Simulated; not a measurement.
# LiCd3: the cost of one run


## 1. Starting point

The structure is cubic, space group Fm-3m (No. 225). Conventional cell: a = 6.793 Å, b = 6.793 Å, c = 6.793 Å, α = 90.00°, β = 90.00°, γ = 90.00°. Li (site symmetry m-3m) is surrounded by 8 Cd at 2.94 Å. Around Cd (site symmetry -43m) lie 4 Li at 2.94 Å and 4 Cd at 2.94 Å. Around Cd (site symmetry m-3m) lie 8 Cd at 2.94 Å.

As a file:

```xyz
4
Lattice="0.0000 3.3967 3.3967 3.3967 0.0000 3.3967 3.3967 3.3967 0.0000" Properties=species:S:1:pos:R:3 pbc="T T T"
Li    0.0000    0.0000    0.0000
Cd    1.6984    1.6984    1.6984
Cd    5.0951    5.0951    5.0951
Cd    3.3967    3.3967    3.3967
```

The structure comes from the Materials Project (structure only).

## 2. Another functional, on a distorted cell: PBEsol

What differs from the listed cell: strain xx, yy, zz, yz, xz, xy = -1.6, -1.6, -1.6, +0.0, +0.0, +0.0 %.

input.yaml

```yaml
crystal:
  lattice:
    - [0.0, 3.3413106042, 3.3413106042]
    - [3.3413106042, 0.0, 3.3413106042]
    - [3.3413106042, 3.3413106042, 0.0]
  atoms:
    - { symbol: Li, position: [0.0, 0.0, 0.0] }
    - { symbol: Cd, position: [0.25, 0.25, 0.25] }
    - { symbol: Cd, position: [0.75, 0.75, 0.75] }
    - { symbol: Cd, position: [0.5, 0.5, 0.5] }
basis:
  ecutwfc: 420
kpoints:
  mp_grid: { grid: [12, 12, 12] }
hamiltonian:
  xc: pbesol
scf:
  occupations: { method: gaussian, width: 0.1 }
output:
  forces: true
  stress: true
  eigenvalues: true
```

On the command line:

```
> dft run input.yaml --threads 1 --pin off --max-ram 1331MiB --backend cpu --events-out ev --progress --plain --runs-dir out
```

Q: Estimate wall time and peak memory on 1 thread of an x86-64 CPU, shared host.

About 6.8 s, with a peak of 0.49 GiB.
